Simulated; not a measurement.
# CH₄O₂Zn: a spread of methods and bases

How do the results and run time of CH₄O₂Zn respond when the settings are drawn wide?

Method: the settings change from run to run; program: unnamed code, Gaussian basis.

## Step 1: The molecule

The structure was relaxed beforehand with PBE0-D4 in a triple-zeta def2 set.

SMILES `C[O][Zn][OH]`, 8 atoms, charge 0, spin multiplicity 1.

Atoms are counted from 1 here; the program's logs count them from 0.

Bond lengths: C1–O2 1.401 Å, C1–H5 1.096 Å, C1–H6 1.098 Å, C1–H7 1.099 Å, O2–Zn3 1.763 Å, Zn3–O4 1.766 Å, O4–H8 0.959 Å. Angles: O2–C1–H5 108.4°, O2–C1–H6 112.9°, O2–C1–H7 112.8°, H5–C1–H6 107.4°, H5–C1–H7 107.3°, H6–C1–H7 107.7°, C1–O2–Zn3 125.6°, O2–Zn3–O4 174.0°, Zn3–O4–H8 115.0°.

## Step 2: SPW92/def2-TZVP

in.yaml reads:

```yaml
crystal:
  periodic: [false, false, false]
  atoms:
    - {symbol: C, position_ang: [0.096490, 1.311587, -0.819866]}
    - {symbol: O, position_ang: [0.863684, 0.309550, -0.211730]}
    - {symbol: Zn, position_ang: [0.231972, -1.025013, 0.751990]}
    - {symbol: O, position_ang: [-0.258818, -2.331967, 1.833126]}
    - {symbol: H, position_ang: [0.773798, 2.003431, -1.332623]}
    - {symbol: H, position_ang: [-0.487795, 1.899206, -0.098820]}
    - {symbol: H, position_ang: [-0.599934, 0.917320, -1.572508]}
    - {symbol: H, position_ang: [-0.527197, -3.141314, 1.394731]}
basis:
  gaussian: {orbitals: def2-TZVP}
hamiltonian: {xc: {name: SPW92}}
```

The run is started by

```console
$ dft run in.yaml --threads 4 --pin off --events-out ev --progress --plain --max-ram 10444MiB
```

The log of the run:

```text
Functional definition: SPW92
  name "SPW92"
  cite "Dirac, Proc. Camb. Phil. Soc. 26, 376 (1930) doi:10.1017/S0305004100016108"
  cite "Slater, Phys. Rev. 81, 385 (1951) doi:10.1103/PhysRev.81.385"
  cite "Perdew & Wang, Phys. Rev. B 45, 13244 (1992) doi:10.1103/PhysRevB.45.13244"
  exchange = slater_x
  correlation = pw_c
1118 factors; their error is unknown
mean field evaluation 1: about -53480.0912 eV, gradient 1.2e2 eV
mean field evaluation 2: about -53327.9288 eV, gradient 3.0e2 eV
mean field evaluation 4: about -53498.1376 eV, gradient 4.1e1 eV
mean field evaluation 8: about -53500.5570 eV, gradient 4.0e-1 eV
mean field evaluation 16: about -53500.5375 eV, gradient 8.0e-5 eV
mean field -53500.53747400 eV, -1966.1084882027 hartree, gradient 8.0e-5 eV, S^2 0.000000; 0 other end points of the search recorded, 0 dependent functions left out
reference -53500.53751951 eV, -1966.1084898752 hartree; 28, 28 occupied and 137, 137 virtual orbitals, 1118 factors
Total energy: -53500.53751951 eV, -1966.1084898752 hartree
```

Run time: 0.7 s. Hardware: 4 threads of Arm Neoverse V1, shared host.

## Step 3: revPBE0/STO-3G

Options: atoms shaken by 0.15 Å, D3(BJ) with three-body dispersion.

in.yaml reads:

```yaml
crystal:
  periodic: [false, false, false]
  atoms:
    - {symbol: C, position_ang: [0.017115, 1.227486, -0.728376]}
    - {symbol: O, position_ang: [0.803348, 0.455615, -0.260451]}
    - {symbol: Zn, position_ang: [0.224379, -0.876699, 0.568069]}
    - {symbol: O, position_ang: [-0.399777, -2.275781, 1.806296]}
    - {symbol: H, position_ang: [0.935195, 2.080250, -1.384270]}
    - {symbol: H, position_ang: [-0.396776, 1.904272, 0.003177]}
    - {symbol: H, position_ang: [-0.719104, 0.746779, -1.726024]}
    - {symbol: H, position_ang: [-0.668159, -3.040530, 1.305751]}
basis:
  gaussian: {orbitals: STO-3G}
hamiltonian: {xc: {name: revPBE0}, dispersion: d3bjatm}
output: {forces: true}
```

Launched as before.

The log of the run, shortened:

```text
Functional definition: revPBE0
  name "revPBE0"
  cite "Zhang & Yang, Phys. Rev. Lett. 80, 890 (1998) doi:10.1103/PhysRevLett.80.890"
  cite "Adamo & Barone, J. Chem. Phys. 110, 6158 (1999) doi:10.1063/1.478522"
  cite "Perdew, Burke & Ernzerhof, Phys. Rev. Lett. 77, 3865 (1996) doi:10.1103/PhysRevLett.77.3865"
[...]
434 factors; integrals over basis functions are off by at most 2.7e-4 eV
[...]
mean field -52972.75570361 eV, -1946.7128658844 hartree, gradient 8.3e-6 eV, S^2 0.000000; 6 other end points of the search recorded, 0 dependent functions left out
[...]
reference -52972.75572476 eV, -1946.7128666615 hartree; 28, 28 occupied and 9, 9 virtual orbitals, 434 factors
Total energy: -52973.01445694 eV, -1946.7223748936 hartree
Atom 0 at     0.017115     1.227486    -0.728376 Å, force    -5.667651    12.645114   -13.660013 eV/Å
Atom 1 at     0.803348     0.455615    -0.260451 Å, force     8.115107   -17.393844    10.510710 eV/Å
Atom 2 at     0.224379    -0.876699     0.568069 Å, force     0.150584    -1.185578     1.319501 eV/Å
Atom 3 at    -0.399777    -2.275781     1.806296 Å, force     3.089825     7.677407    -0.837939 eV/Å
Atom 4 at     0.935195     2.080250    -1.384270 Å, force    -4.075241    -1.847456     1.326547 eV/Å
Atom 5 at    -0.396776     1.904272     0.003177 Å, force    -2.214371     1.143644     0.347844 eV/Å
Atom 6 at    -0.719104     0.746779    -1.726024 Å, force     1.651536     2.221464     3.646346 eV/Å
Atom 7 at    -0.668159    -3.040530     1.305751 Å, force    -1.049788    -3.260752    -2.652998 eV/Å
Dipole moment:    -0.085818    -0.155139    -0.067960 e Å
```

It took 2.8 s on 4 threads of Arm Neoverse V1, shared host.

Largest force 21.883 eV/Å, dipole 0.91 D.

## Step 4: wB97X-V/def2-mTZVPP

in.yaml reads:

```yaml
crystal:
  periodic: [false, false, false]
  atoms:
    - {symbol: C, position_ang: [0.096490, 1.311587, -0.819866]}
    - {symbol: O, position_ang: [0.863684, 0.309550, -0.211730]}
    - {symbol: Zn, position_ang: [0.231972, -1.025013, 0.751990]}
    - {symbol: O, position_ang: [-0.258818, -2.331967, 1.833126]}
    - {symbol: H, position_ang: [0.773798, 2.003431, -1.332623]}
    - {symbol: H, position_ang: [-0.487795, 1.899206, -0.098820]}
    - {symbol: H, position_ang: [-0.599934, 0.917320, -1.572508]}
    - {symbol: H, position_ang: [-0.527197, -3.141314, 1.394731]}
basis:
  gaussian: {orbitals: def2-mTZVPP}
hamiltonian: {xc: {name: wB97X-V}}
output: {forces: true}
```

Launched as before.

The log of the run, shortened:

```text
Functional definition: wB97X-V
  name "wB97X-V"
  cite "Mardirossian & Head-Gordon, Phys. Chem. Chem. Phys. 16, 9904 (2014) doi:10.1039/C3CP54374A"
  cite "Becke, J. Chem. Phys. 107, 8554 (1997) doi:10.1063/1.475007"
  cite "Vydrov & Van Voorhis, J. Chem. Phys. 133, 244103 (2010) doi:10.1063/1.3521275"
[...]
      + integral(e_c_pw_opposite_spin*poly(b97_u_opposite, cos0, cos1)) + vv10(b, c)
1164 factors; integrals over basis functions are off by at most 8.2e-4 eV
250 factors; integrals over basis functions are off by at most 8.3e-6 eV
[...]
mean field -53612.15725329 eV, -1970.2104394331 hartree, gradient 4.0e-5 eV, S^2 0.000000; 0 other end points of the search recorded, 0 dependent functions left out
[...]
reference -53612.15725145 eV, -1970.2104393655 hartree; 28, 28 occupied and 92, 92 virtual orbitals, 1164 factors
Total energy: -53612.15725145 eV, -1970.2104393655 hartree
Atom 0 at     0.096490     1.311587    -0.819866 Å, force    -0.153177     0.237529    -0.147091 eV/Å
Atom 1 at     0.863684     0.309550    -0.211730 Å, force     0.232305    -0.148526     0.058933 eV/Å
Atom 2 at     0.231972    -1.025013     0.751990 Å, force     0.014721     0.051632    -0.003458 eV/Å
Atom 3 at    -0.258818    -2.331967     1.833126 Å, force    -0.043104    -0.082490     0.127280 eV/Å
Atom 4 at     0.773798     2.003431    -1.332623 Å, force     0.028344     0.043245    -0.030242 eV/Å
Atom 5 at    -0.487795     1.899206    -0.098820 Å, force    -0.022941     0.025449     0.056600 eV/Å
Atom 6 at    -0.599934     0.917320    -1.572508 Å, force    -0.031373    -0.038706    -0.042298 eV/Å
Atom 7 at    -0.527197    -3.141314     1.394731 Å, force    -0.024775    -0.088133    -0.019723 eV/Å
Dipole moment:    -0.243183    -0.075438    -0.263358 e Å
```

Run time: 5 s. Hardware: 4 threads of Arm Neoverse V1, shared host; peak memory 0.34 GiB.

Largest force 0.319 eV/Å, dipole 1.76 D.

## Step 5: SPW92/6-31G

in.yaml, as its differences from that of step 4:

```diff
@@ -12,4 +12,3 @@
 basis:
-  gaussian: {orbitals: def2-mTZVPP}
-hamiltonian: {xc: {name: wB97X-V}}
-output: {forces: true}
+  gaussian: {orbitals: 6-31G}
+hamiltonian: {xc: {name: SPW92}}
```

Launched as before.

The log of the run:

```text
Functional definition: SPW92
  name "SPW92"
  cite "Dirac, Proc. Camb. Phil. Soc. 26, 376 (1930) doi:10.1017/S0305004100016108"
  cite "Slater, Phys. Rev. 81, 385 (1951) doi:10.1103/PhysRev.81.385"
  cite "Perdew & Wang, Phys. Rev. B 45, 13244 (1992) doi:10.1103/PhysRevB.45.13244"
  exchange = slater_x
  correlation = pw_c
699 factors; integrals over basis functions are off by at most 3.2e-4 eV
mean field evaluation 1: about -53470.9586 eV, gradient 9.9e1 eV
mean field evaluation 2: about -53346.9760 eV, gradient 2.4e2 eV
mean field evaluation 4: about -53486.2173 eV, gradient 2.9e1 eV
mean field evaluation 8: about -53487.2847 eV, gradient 3.3e-1 eV
mean field evaluation 16: about -53487.2734 eV, gradient 7.0e-5 eV
mean field -53487.27339351 eV, -1965.6210422353 hartree, gradient 7.0e-5 eV, S^2 0.000000; 0 other end points of the search recorded, 0 dependent functions left out
reference -53487.27343628 eV, -1965.6210438071 hartree; 28, 28 occupied and 36, 36 virtual orbitals, 699 factors
Total energy: -53487.27343628 eV, -1965.6210438071 hartree
```

Wall time 0.45 s (4 threads of Arm Neoverse V1, shared host).

## Step 6: BHLYP/cc-pVDZ

This run has atoms shaken by 0.08 Å, D3(BJ) dispersion.

in.yaml reads:

```yaml
crystal:
  periodic: [false, false, false]
  atoms:
    - {symbol: C, position_ang: [0.003437, 1.396125, -0.931245]}
    - {symbol: O, position_ang: [0.833820, 0.249156, -0.210385]}
    - {symbol: Zn, position_ang: [0.282824, -0.999857, 0.756222]}
    - {symbol: O, position_ang: [-0.269955, -2.253395, 1.819824]}
    - {symbol: H, position_ang: [0.656268, 1.919644, -1.260508]}
    - {symbol: H, position_ang: [-0.381720, 1.919070, -0.039807]}
    - {symbol: H, position_ang: [-0.650876, 0.980431, -1.471166]}
    - {symbol: H, position_ang: [-0.561957, -3.266799, 1.305203]}
basis:
  gaussian: {orbitals: cc-pVDZ}
hamiltonian: {xc: {name: BHLYP}, dispersion: d3bj}
output: {forces: true}
```

Launched as before.

The log of the run, shortened:

```text
Functional definition: BHLYP
  name "BHLYP"
  cite "Becke, J. Chem. Phys. 98, 1372 (1993) doi:10.1063/1.464304"
  cite "Becke, Phys. Rev. A 38, 3098 (1988) doi:10.1103/PhysRevA.38.3098"
  cite "Lee, Yang & Parr, Phys. Rev. B 37, 785 (1988) doi:10.1103/PhysRevB.37.785"
[...]
1039 factors; integrals over basis functions are off by at most 7.4e-4 eV
[...]
mean field -53610.86029765 eV, -1970.1627771925 hartree, gradient 8.2e-5 eV, S^2 0.000000; 0 other end points of the search recorded, 0 dependent functions left out
[...]
reference -53610.86047314 eV, -1970.1627836415 hartree; 28, 28 occupied and 77, 77 virtual orbitals, 1039 factors
Total energy: -53611.01663940 eV, -1970.1685226457 hartree
Atom 0 at     0.003437     1.396125    -0.931245 Å, force    -1.026110    -5.858302    12.627222 eV/Å
Atom 1 at     0.833820     0.249156    -0.210385 Å, force    -0.458992     3.949828    -3.245931 eV/Å
Atom 2 at     0.282824    -0.999857     0.756222 Å, force    -0.766154    -1.291483     0.748056 eV/Å
Atom 3 at    -0.269955    -2.253395     1.819824 Å, force    -1.758037    -5.853663    -1.792296 eV/Å
Atom 4 at     0.656268     1.919644    -1.260508 Å, force     8.438248     6.791659    -5.292247 eV/Å
Atom 5 at    -0.381720     1.919070    -0.039807 Å, force    -0.592751     0.060736    -0.714678 eV/Å
Atom 6 at    -0.650876     0.980431    -1.471166 Å, force    -5.372053    -3.059842    -4.801331 eV/Å
Atom 7 at    -0.561957    -3.266799     1.305203 Å, force     1.535850     5.261068     2.471205 eV/Å
Dipole moment:    -0.262174     0.069783    -0.386286 e Å
```

Run time: 2.2 s. Hardware: 4 threads of Arm Neoverse V1, shared host.

Largest force 13.958 eV/Å, dipole 2.27 D.

## Step 7: r2SCAN0/def2-SVP

in.yaml reads:

```yaml
crystal:
  periodic: [false, false, false]
  atoms:
    - {symbol: C, position_ang: [0.096490, 1.311587, -0.819866]}
    - {symbol: O, position_ang: [0.863684, 0.309550, -0.211730]}
    - {symbol: Zn, position_ang: [0.231972, -1.025013, 0.751990]}
    - {symbol: O, position_ang: [-0.258818, -2.331967, 1.833126]}
    - {symbol: H, position_ang: [0.773798, 2.003431, -1.332623]}
    - {symbol: H, position_ang: [-0.487795, 1.899206, -0.098820]}
    - {symbol: H, position_ang: [-0.599934, 0.917320, -1.572508]}
    - {symbol: H, position_ang: [-0.527197, -3.141314, 1.394731]}
basis:
  gaussian: {orbitals: def2-SVP}
hamiltonian: {xc: {name: r2SCAN0}}
```

The command is unchanged.

The log of the run, shortened:

```text
Functional definition: r2SCAN0
  name "r2SCAN0"
  cite "Bursch, Neugebauer, Ehlert & Grimme, J. Chem. Phys. 156, 134105 (2022) doi:10.1063/5.0086040"
  cite "Furness, Kaplan, Ning, Perdew & Sun, J. Phys. Chem. Lett. 11, 8208 (2020) doi:10.1021/acs.jpclett.0c02405"
  cite "Furness, Kaplan, Ning, Perdew & Sun, J. Phys. Chem. Lett. 11, 9248 (2020) doi:10.1021/acs.jpclett.0c03077"
  parent r2scan
[...]
907 factors; integrals over basis functions are off by at most 1.1e-3 eV
[...]
mean field -53600.51576297 eV, -1969.7826225545 hartree, gradient 1.5e-5 eV, S^2 0.000000; 0 other end points of the search recorded, 0 dependent functions left out
reference -53600.51577711 eV, -1969.7826230743 hartree; 28, 28 occupied and 65, 65 virtual orbitals, 907 factors
Total energy: -53600.51577711 eV, -1969.7826230743 hartree
```

It took 1.8 s on 4 threads of Arm Neoverse V1, shared host.

## Step 8: revPBE0/cc-pVTZ

Options: atoms shaken by 0.15 Å, finite nuclei, relativity set to scalar.

in.yaml reads:

```yaml
crystal:
  periodic: [false, false, false]
  atoms:
    - {symbol: C, position_ang: [0.042711, 1.323522, -0.794355]}
    - {symbol: O, position_ang: [1.097953, 0.311610, -0.341527]}
    - {symbol: Zn, position_ang: [-0.033057, -1.124929, 1.065533]}
    - {symbol: O, position_ang: [-0.153769, -2.266853, 2.064169]}
    - {symbol: H, position_ang: [0.716755, 2.365012, -1.426383]}
    - {symbol: H, position_ang: [-0.467169, 1.887235, -0.081279]}
    - {symbol: H, position_ang: [-0.708107, 1.054567, -1.525757]}
    - {symbol: H, position_ang: [-0.175747, -3.229019, 1.655265]}
basis:
  gaussian: {orbitals: cc-pVTZ, nuclear_model: gaussian}
hamiltonian: {xc: {name: revPBE0}, pseudopotentials: {relativity: scalar}}
output: {forces: true}
```

The command is unchanged.

The log of the run, shortened:

```text
Functional definition: revPBE0
  name "revPBE0"
  cite "Zhang & Yang, Phys. Rev. Lett. 80, 890 (1998) doi:10.1103/PhysRevLett.80.890"
  cite "Adamo & Barone, J. Chem. Phys. 110, 6158 (1999) doi:10.1063/1.478522"
  cite "Perdew, Burke & Ernzerhof, Phys. Rev. Lett. 77, 3865 (1996) doi:10.1103/PhysRevLett.77.3865"
[...]
1362 factors; their error is unknown
[...]
mean field -53970.60674083 eV, -1983.3832151344 hartree, gradient 3.8e-5 eV, S^2 0.000000; 0 other end points of the search recorded, 0 dependent functions left out
[...]
reference -53970.60679164 eV, -1983.3832170016 hartree; 28, 28 occupied and 186, 186 virtual orbitals, 1362 factors
Total energy: -53970.60679164 eV, -1983.3832170016 hartree
Relativity: scalar
Atom 0 at     0.042711     1.323522    -0.794355 Å, force     5.157458     1.377164    -2.374301 eV/Å
Atom 1 at     1.097953     0.311610    -0.341527 Å, force    -4.899204     0.362093     1.007235 eV/Å
Atom 2 at    -0.033057    -1.124929     1.065533 Å, force     3.256912    10.323220    -9.306496 eV/Å
Atom 3 at    -0.153769    -2.266853     2.064169 Å, force    -1.308791   -11.606311     5.785702 eV/Å
Atom 4 at     0.716755     2.365012    -1.426383 Å, force    -1.802053    -3.229627     1.720652 eV/Å
Atom 5 at    -0.467169     1.887235    -0.081279 Å, force    -0.568265     0.590501     2.017573 eV/Å
Atom 6 at    -0.708107     1.054567    -1.525757 Å, force     0.156589    -0.909202    -0.420454 eV/Å
Atom 7 at    -0.175747    -3.229019     1.655265 Å, force     0.007353     3.092163     1.570090 eV/Å
Dipole moment:    -0.614579    -0.474563     0.185763 e Å
```

Run time: 3.5 s. Hardware: 4 threads of Arm Neoverse V1, shared host; peak memory 0.56 GiB.

Largest force 14.275 eV/Å, dipole 3.83 D.

## Step 9: SPW92/ANO-RCC-VTZP

Set apart from the defaults: atoms shaken by 0.08 Å, finite nuclei, high accuracy, the search for lower states set to off.

in.yaml reads:

```yaml
crystal:
  periodic: [false, false, false]
  atoms:
    - {symbol: C, position_ang: [0.037437, 1.278193, -0.893451]}
    - {symbol: O, position_ang: [0.786182, 0.333755, -0.141406]}
    - {symbol: Zn, position_ang: [0.370676, -1.067935, 0.865263]}
    - {symbol: O, position_ang: [-0.264793, -2.278002, 1.817895]}
    - {symbol: H, position_ang: [0.870639, 1.901927, -1.345027]}
    - {symbol: H, position_ang: [-0.353287, 1.827619, -0.211291]}
    - {symbol: H, position_ang: [-0.674484, 0.870699, -1.485658]}
    - {symbol: H, position_ang: [-0.559051, -3.312587, 1.364956]}
basis:
  gaussian: {orbitals: ANO-RCC-VTZP, nuclear_model: gaussian}
hamiltonian: {xc: {name: SPW92}}
accuracy: high
scf: {lower_state_search: off}
```

Same command.

The log of the run, shortened:

```text
Functional definition: SPW92
  name "SPW92"
  cite "Dirac, Proc. Camb. Phil. Soc. 26, 376 (1930) doi:10.1017/S0305004100016108"
  cite "Slater, Phys. Rev. 81, 385 (1951) doi:10.1103/PhysRev.81.385"
  cite "Perdew & Wang, Phys. Rev. B 45, 13244 (1992) doi:10.1103/PhysRevB.45.13244"
[...]
3936 factors; integrals over basis functions are off by at most 3.9e-9 eV
[...]
mean field -53949.26502463 eV, -1982.5989215300 hartree, gradient 8.4e-8 eV, S^2 0.000000; 0 other end points of the search recorded, 0 dependent functions left out
reference -53949.26503209 eV, -1982.5989218039 hartree; 28, 28 occupied and 177, 177 virtual orbitals, 3936 factors
Total energy: -53949.26503209 eV, -1982.5989218039 hartree
Relativity: scalar
Checks for a lower state left out: stability, starts, cluster_reference, orbital_swaps, neighbouring_geometries, increment
```

It took 57 s on 4 threads of Arm Neoverse V1, shared host; peak memory 1 GiB.

## Step 10: B97/ANO-RCC-VTZP

Set apart from the defaults: a point charge of 1.00 e beside it.

in.yaml reads:

```yaml
crystal:
  periodic: [false, false, false]
  atoms:
    - {symbol: C, position_ang: [0.096490, 1.311587, -0.819866]}
    - {symbol: O, position_ang: [0.863684, 0.309550, -0.211730]}
    - {symbol: Zn, position_ang: [0.231972, -1.025013, 0.751990]}
    - {symbol: O, position_ang: [-0.258818, -2.331967, 1.833126]}
    - {symbol: H, position_ang: [0.773798, 2.003431, -1.332623]}
    - {symbol: H, position_ang: [-0.487795, 1.899206, -0.098820]}
    - {symbol: H, position_ang: [-0.599934, 0.917320, -1.572508]}
    - {symbol: H, position_ang: [-0.527197, -3.141314, 1.394731]}
basis:
  gaussian: {orbitals: ANO-RCC-VTZP, point_charges: [{charge: 1.00, position_ang: [5.011, 0.922, -0.141]}]}
hamiltonian: {xc: {name: B97}}
```

Launched as before.

The log of the run, shortened:

```text
Functional definition: B97
  name "B97"
  cite "Becke, J. Chem. Phys. 107, 8554 (1997) doi:10.1063/1.475007"
[...]
      + integral(e_c_pw_opposite_spin*poly(b97_u_opposite, cos0, cos1, cos2))
1469 factors; their error is unknown
[...]
mean field -54068.11447471 eV, -1986.9665582613 hartree, gradient 3.7e-5 eV, S^2 0.000000; 0 other end points of the search recorded, 0 dependent functions left out
reference -54068.11452074 eV, -1986.9665599530 hartree; 28, 28 occupied and 177, 177 virtual orbitals, 1469 factors
Total energy: -54068.11452074 eV, -1986.9665599530 hartree
Relativity: scalar
```

Wall time 7.5 s (4 threads of Arm Neoverse V1, shared host); peak memory 0.53 GiB.

## Step 11: All runs side by side

| level | charge | multiplicity | geometry | functions | energy (eV) | time |
| --- | --- | --- | --- | --- | --- | --- |
| SPW92/def2-TZVP | 0 | 1 | relaxed | 165 | -53500.538 | 0.7 s |
| revPBE0/STO-3G | 0 | 1 | shaken | 37 | -52973.014 | 2.8 s |
| wB97X-V/def2-mTZVPP | 0 | 1 | relaxed | 120 | -53612.157 | 5 s |
| SPW92/6-31G | 0 | 1 | relaxed | 64 | -53487.273 | 0.45 s |
| BHLYP/cc-pVDZ | 0 | 1 | shaken | 105 | -53611.017 | 2.2 s |
| r2SCAN0/def2-SVP | 0 | 1 | relaxed | 93 | -53600.516 | 1.8 s |
| revPBE0/cc-pVTZ | 0 | 1 | shaken | 214 | -53970.607 | 3.5 s |
| SPW92/ANO-RCC-VTZP | 0 | 1 | shaken | 205 | -53949.265 | 57 s |
| B97/ANO-RCC-VTZP | 0 | 1 | relaxed, point charge | 205 | -54068.115 | 7.5 s |

## Step 12: What came out

| quantity | value |
| --- | --- |
| runs | 9 |
| quickest | SPW92/6-31G, 0.45 s |
| slowest | SPW92/ANO-RCC-VTZP, 57 s |
| spread of total energies, same state and geometry | 124.9 eV |

What this shows: Run time spans a factor of 127, from SPW92/6-31G to SPW92/ANO-RCC-VTZP. The jobs differ in tasks and options as well as level. At the PBE0-D4/def2-TZVP geometry and in the same state, runs without warnings or point charges leave forces up to 0.32 eV/Å (wB97X-V/def2-mTZVPP), against 21.9 eV/Å where the atoms were moved.
